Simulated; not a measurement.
# LiLaO3 (Pm-3m): further runs, part 2 of 2

Earlier steps stand in the parts before.

## Step 3: Band structure, PBEsol+U

The input, input.yaml:

```yaml
crystal:
  lattice:
    - [3.822632, 0.0, 0.0]
    - [0.0, 3.822632, 0.0]
    - [0.0, 0.0, 3.822632]
  atoms:
    - { symbol: La, position: [0.0, 0.0, 0.0] }
    - { symbol: O, position: [0.0, 0.5, 0.5] }
    - { symbol: O, position: [0.5, 0.0, 0.5] }
    - { symbol: O, position: [0.5, 0.5, 0.0] }
    - { symbol: Li, position: [0.5, 0.5, 0.5] }
hamiltonian:
  xc: pbesol
  pseudopotentials: { kind: paw }
  hubbard: { sites: [{ species: La, l: f, u_eff: 5.0 }] }
kpoints:
  mp_grid: { grid: [7, 7, 7] }
  band_path:
    path:
      - [[0.0, 0.0, 0.0], [0.0, 0.5, 0.0], [0.5, 0.5, 0.0], [0.0, 0.0, 0.0], [0.5, 0.5, 0.5], [0.0, 0.5, 0.0]]
      - [[0.5, 0.5, 0.0], [0.5, 0.5, 0.5]]
    npoints: 14
scf:
  occupations: { method: fermi_dirac, width: 0.05 }
  n_extra_bands: 12
output:
  forces: true
  stress: true
  eigenvalues: true
  fatbands: false
```

Potentials or basis: built-in PAW.

Command:

```
$ dft run input.yaml --threads 2 --pin off --max-ram 5632MiB --backend cpu --events-out ev --progress --plain --runs-dir out
```

Output:

```text
Warning: RAYON_NUM_THREADS=2 ignored (pool sized by the plan → 2); use --threads N
La: projections on atomic orbitals take those of the free atom [Kr 4d10] 4f0 5s2 5p6 5d1 6s2, of charge +0.00 (hamiltonian.pseudopotentials.projection_atoms); the dataset's partial waves leave at most 1.9e-5 of an orbital's norm unspanned inside its sphere
O: projections on atomic orbitals take those of the free atom [He] 2s2 2p4, of charge +0.00 (hamiltonian.pseudopotentials.projection_atoms); the dataset's partial waves leave at most 1.9e-8 of an orbital's norm unspanned inside its sphere
Li: projections on atomic orbitals take those of the free atom 1s2 2s1, of charge +0.00 (hamiltonian.pseudopotentials.projection_atoms); the dataset's partial waves leave at most 8.9e-11 of an orbital's norm unspanned inside its sphere
scf.n_extra_bands = 12 over 16 filled bands (N_el = 32.0): the run solves 28 bands
Engine: dft, x86_64-unknown-linux-gnu
Pseudopotentials: kind: paw
Pseudopotential: La, paw, valence charge 11, recommended cutoff 420 eV (normal), La.paw
Pseudopotential: O, paw, valence charge 6, recommended cutoff 420 eV (normal), O.paw
Pseudopotential: Li, paw, valence charge 3, recommended cutoff 420 eV (normal), Li.paw
Functional definition: PBEsol
  exchange = pbesol_x
  correlation = pbesol_c
Crystal: 5 atoms, lattice volume = 55.858 Å³
Basis set: ecut = 420 eV, 1045 PW (Γ), exchange–correlation on 54×54×54 points (8 copies of the dense FFT grid, shifted against one another)
Bands: 28, of which v1, the nominal top of the filled ones, is band 16 counted from 1 (15 counted from 0)
[... 46 lines left out ...]
  E_aug_tail   = 0.007060  (compensation charges beyond the density's cutoff)
  E_ewald      = -2062.531433
  E_core_change = 0.275373  (= ΣΔE_core)
  E_smearing   = -0.056881  (= −TS)
  E_closure    = -0.000000  (closes the sum)
  Σ components = -8048.428573   (vs F -8048.428573, Δ=0.00e0)
--- Forces (eV/Å), atoms counted from 1 ---
  atom   1  La    -0.00000000     0.00000000    -0.00000000
  atom   2  O      0.00000000    -0.00000000    -0.00000000
  atom   3  O      0.00000000    -0.00000000    -0.00000000
  atom   4  O      0.00000000    -0.00000000     0.00000000
  atom   5  Li     0.00000000    -0.00000000    -0.00000000
  max |Σ_I F_I| component: 2.87e-29 eV/Å
--- Stress (GPa, compression-positive) ---
       -6.214615       0.000000       0.000000
        0.000000      -6.214615       0.000000
        0.000000       0.000000      -6.214615
  P = ⅓ Tr σ = -6.2146 GPa (-62.146 kbar)
--- Band table (eV; the first three rows and the last of 20) ---
  k-point 0: bands = ["-32.0873", "-21.7799", "-7.9627", "-6.5337", "-6.5337", "-5.2012", "-5.2012", "-5.2012", "5.8924", "5.8924", "5.8924", "7.8055", "7.8055", "7.8055", "9.2001", "9.2001", "9.2001", "12.4048", "12.4048", "15.2289", "15.2289", "15.2289", "15.4138", "15.5505", "15.5505", "15.5505", "15.6320", "15.6320"]
  k-point 1: bands = ["-32.0867", "-21.7662", "-8.0795", "-6.7814", "-6.5171", "-5.1759", "-5.1759", "-4.8655", "5.8413", "5.8413", "5.9946", "7.4943", "7.6897", "7.6897", "8.9325", "9.0905", "9.0905", "12.7897", "12.8939", "15.2618", "15.3847", "15.3847", "15.4339", "15.5393", "15.5702", "15.5702", "15.6162", "15.8910"]
  k-point 2: bands = ["-32.0856", "-21.7354", "-8.3761", "-7.0536", "-6.4790", "-5.1178", "-5.1178", "-4.3650", "5.6667", "5.6667", "6.2906", "6.9343", "7.5860", "7.5860", "8.3363", "8.8108", "8.8108", "13.7688", "13.9134", "15.3078", "15.4408", "15.4408", "15.4978", "15.5121", "15.5567", "15.5694", "15.5694", "16.7940"]
  k-point 19: bands = ["-32.0799", "-21.5927", "-7.4608", "-7.2343", "-7.2343", "-5.6399", "-5.6399", "-5.4319", "5.2481", "6.7100", "6.8873", "6.8873", "8.7492", "8.7492", "8.9602", "9.0135", "9.0135", "15.0099", "15.0127", "15.0127", "15.2442", "15.2442", "15.2788", "15.4974", "15.6038", "15.6320", "15.6320", "17.2036"]
Occupation matrices written to <dir>
```

bands.tsv:

```text
# k_distance	band_0	band_1	band_2	band_3	band_4	band_5	band_6	band_7	band_8	band_9	band_10	band_11	band_12	band_13	band_14	band_15	band_16	band_17	band_18	band_19	band_20	band_21	band_22	band_23	band_24	band_25	band_26	band_27
[... 100 lines left out ...]
6.154802	-40.946795	-30.452406	-16.091491	-16.091491	-16.074306	-14.608548	-14.596113	-14.596113	-3.686685	-1.960854	-1.939478	-1.939478	0.141369	0.141369	0.155927	0.159261	0.177052	5.933414	5.948194	5.948194	6.402897	6.402986	6.402986	6.619579	6.731826	6.739505	6.739505	8.393335
6.213505	-40.946750	-30.451706	-16.075123	-16.075123	-16.075123	-14.617584	-14.617584	-14.617584	-3.693796	-1.937339	-1.937339	-1.937339	0.160580	0.160580	0.160580	0.177353	0.177353	5.921634	5.921634	5.921634	6.404317	6.404317	6.404317	6.619136	6.735626	6.735626	6.735626	8.418085
```

occupation_matrices:

```text
# The occupation matrices of the corrected shells as a run of the program 0.0.0 ended. An entry of
# hamiltonian.hubbard.sites starts from them by `starting_ns: <path of this file>`, where that key's refused
[... 28 lines left out ...]
      - [-1.899767850462038e-19, -1.989511227448158e-21, 7.329059490649036e-21, 0.01649222167855434, -1.6146518148617284e-21, 1.7709253718416926e-21, 3.507797896205704e-21]
      - [-1.7745446320635534e-21, 5.22253099760765e-22, -6.528408696032841e-22, -2.4616847621160285e-21, 0.006945616907927903, -1.0465328714624008e-23, -4.978199546808286e-22]
      - [-6.835789798930843e-22, 0.005247919278674282, -1.5959505456599513e-20, 1.53234525279105e-20, 8.365676185396763e-22, 0.009717187022372224, 2.0820054321434231e-22]
      - [-5.081457947491568e-21, 2.931742695988686e-20, -0.0052479192786742835, 3.507797896205704e-21, 3.492129925734717e-22, 5.441830916748956e-20, 0.009717187022372226]
```

It took 2.2 s on 2 threads of Intel Xeon 6975P-C (Granite Rapids), shared host; peak memory 0.42 GiB.

Results:

* Free energy: -8048.4286 eV
* Pressure: -6.2 GPa
* Band gap on the k mesh: none (metal or under the smearing width)

Levels at the corners of the path, in eV from the Fermi level:
```
point  band 11  band 12  band 13  band 14  band 15  band 16  band 17  band 18  band 19  band 20
    Γ    -2.97    -1.06    -1.06    -1.06     0.33     0.33     0.33     3.54     3.54     6.36
    X    -2.35    -2.11    -1.21    -1.17    -1.17    -0.41    -0.41     6.11     6.24     6.33
    M    -2.22    -2.22    -1.94    -1.02    -1.02     0.05     0.15     6.29     6.29     6.52
    Γ    -2.97    -1.06    -1.06    -1.06     0.33     0.33     0.33     3.54     3.54     6.36
    R    -1.94    -1.94     0.16     0.16     0.16     0.18     0.18     5.92     5.92     5.92
    X    -2.35    -2.11    -1.21    -1.17    -1.17    -0.41    -0.41     6.11     6.24     6.33
    M    -2.22    -2.22    -1.94    -1.02    -1.02     0.05     0.15     6.29     6.29     6.52
    R    -1.94    -1.94     0.16     0.16     0.16     0.18     0.18     5.92     5.92     5.92
```

Eigenvalues of the final occupation matrices:
| site | spin | trace | eigenvalues |
| --- | --- | --- | --- |
| site 1 | 1 | 0.07 | 0.01 0.01 0.01 0.01 0.02 0.02 0.02 |

Caveat: the magnetic or orbital state may not be the lowest; the pressure holds a Pulay correction of +0.7 GPa for the finite cutoff; spin-orbit coupling is left out, which moves the levels of the heavy elements; U without spin polarisation on a metal has little footing; the PAW data sets come from PBE, with cores solved anew for the run's functional, which leaves a small shift of forces and pressure.

## Step 4: Band structure, PBEsol+U

input.yaml, as its differences from that of step 3:

```diff
@@ -14,3 +14,3 @@
   pseudopotentials: { kind: paw }
-  hubbard: { sites: [{ species: La, l: f, u_eff: 5.0 }] }
+  hubbard: { sites: [{ species: La, l: f, u_eff: 6.0 }] }
 kpoints:
```

Command:

```
$ dft run input.yaml --threads 2 --pin off --max-ram 5632MiB --backend cpu --events-out ev --progress --plain --runs-dir out
```

Wall time 2.1 s (2 threads of Intel Xeon 6975P-C (Granite Rapids), shared host); peak memory 0.42 GiB.

Results (log left out):

| Quantity | Value |
| --- | --- |
| Free energy | -8048.3597 eV |
| Pressure | -5.9 GPa |
| Band gap on the k mesh | none (metal or under the smearing width) |

Levels at the corners of the path, in eV from the Fermi level:
```csv
point,band 11,band 12,band 13,band 14,band 15,band 16,band 17,band 18,band 19,band 20
Γ,-2.97,-1.05,-1.05,-1.05,0.33,0.33,0.33,3.51,3.51,6.33
X,-2.36,-2.11,-1.21,-1.16,-1.16,-0.41,-0.41,6.09,6.30,6.67
M,-2.23,-2.23,-1.93,-1.02,-1.02,0.05,0.15,6.72,6.72,6.79
Γ,-2.97,-1.05,-1.05,-1.05,0.33,0.33,0.33,3.51,3.51,6.33
R,-1.95,-1.95,0.17,0.17,0.17,0.18,0.18,5.89,5.89,5.89
X,-2.36,-2.11,-1.21,-1.16,-1.16,-0.41,-0.41,6.09,6.30,6.67
M,-2.23,-2.23,-1.93,-1.02,-1.02,0.05,0.15,6.72,6.72,6.79
R,-1.95,-1.95,0.17,0.17,0.17,0.18,0.18,5.89,5.89,5.89
```

Eigenvalues of the final occupation matrices:
```csv
site,spin,trace,eigenvalues
site 1,1,0.07,0.01 0.01 0.01 0.01 0.01 0.01 0.01
```

Caveat: the magnetic or orbital state may not be the lowest; the pressure holds a Pulay correction of +0.7 GPa for the finite cutoff; spin-orbit coupling is left out, which moves the levels of the heavy elements; U without spin polarisation on a metal has little footing; the PAW data sets come from PBE, with cores solved anew for the run's functional, which leaves a small shift of forces and pressure.

## Step 5: Band structure, PBEsol+U

input.yaml, as its differences from that of step 4:

```diff
@@ -14,3 +14,3 @@
   pseudopotentials: { kind: paw }
-  hubbard: { sites: [{ species: La, l: f, u_eff: 6.0 }] }
+  hubbard: { sites: [{ species: La, l: f, u_eff: 8.0 }] }
 kpoints:
```

Command:

```
$ dft run input.yaml --threads 2 --pin off --max-ram 5632MiB --backend cpu --events-out ev --progress --plain --runs-dir out
```

Run time: 2 s. Hardware: 2 threads of Intel Xeon 6975P-C (Granite Rapids), shared host; peak memory 0.42 GiB.

Results (log left out):

| Quantity | Value |
| --- | --- |
| Free energy | -8048.2406 eV |
| Pressure | -5.2 GPa |
| Band gap on the k mesh | none (metal or under the smearing width) |

Levels at the corners of the path, in eV from the Fermi level:
| point | band 11 | band 12 | band 13 | band 14 | band 15 | band 16 | band 17 | band 18 | band 19 | band 20 |
| --- | --- | --- | --- | --- | --- | --- | --- | --- | --- | --- |
| Γ | -2.97 | -1.02 | -1.02 | -1.02 | 0.33 | 0.33 | 0.33 | 3.47 | 3.47 | 6.28 |
| X | -2.38 | -2.13 | -1.21 | -1.15 | -1.15 | -0.42 | -0.42 | 6.05 | 6.26 | 6.67 |
| M | -2.25 | -2.25 | -1.93 | -1.02 | -1.02 | 0.04 | 0.15 | 6.74 | 6.78 | 7.61 |
| Γ | -2.97 | -1.02 | -1.02 | -1.02 | 0.33 | 0.33 | 0.33 | 3.47 | 3.47 | 6.28 |
| R | -1.96 | -1.96 | 0.18 | 0.18 | 0.18 | 0.18 | 0.18 | 5.85 | 5.85 | 5.85 |
| X | -2.38 | -2.13 | -1.21 | -1.15 | -1.15 | -0.42 | -0.42 | 6.05 | 6.26 | 6.67 |
| M | -2.25 | -2.25 | -1.93 | -1.02 | -1.02 | 0.04 | 0.15 | 6.74 | 6.78 | 7.61 |
| R | -1.96 | -1.96 | 0.18 | 0.18 | 0.18 | 0.18 | 0.18 | 5.85 | 5.85 | 5.85 |

Eigenvalues of the final occupation matrices:
| site | spin | trace | eigenvalues |
| --- | --- | --- | --- |
| site 1 | 1 | 0.05 | 0.00 0.00 0.00 0.01 0.01 0.01 0.01 |

Caveat: the magnetic or orbital state may not be the lowest; the pressure holds a Pulay correction of +0.7 GPa for the finite cutoff; spin-orbit coupling is left out, which moves the levels of the heavy elements; U without spin polarisation on a metal has little footing; the PAW data sets come from PBE, with cores solved anew for the run's functional, which leaves a small shift of forces and pressure.

## Step 6: Overview

| U | gap on the mesh (eV) | pressure (GPa) |
| --- | --- | --- |
| La f U = 4 eV | none | -6.6 |
| La f U = 5 eV | none | -6.2 |
| La f U = 6 eV | none | -5.9 |
| La f U = 8 eV | none | -5.2 |

Alike in all rows: task band structure; level PBEsol+U; potentials or basis built-in PAW; no spin polarisation; cell as given; k mesh 7 × 7 × 7; cutoff (eV) 420; smearing fermi-dirac 0.05 eV.

Every run on the cell as given and a fine mesh finds a metal.

Caveats: the magnetic or orbital state may not be the lowest; spin-orbit coupling is left out, which moves the levels of the heavy elements; U without spin polarisation on a metal has little footing; the PAW data sets come from PBE, with cores solved anew for the run's functional, which leaves a small shift of forces and pressure.

Total energies depend on the potentials used, so only differences within one code and one set of settings carry meaning.
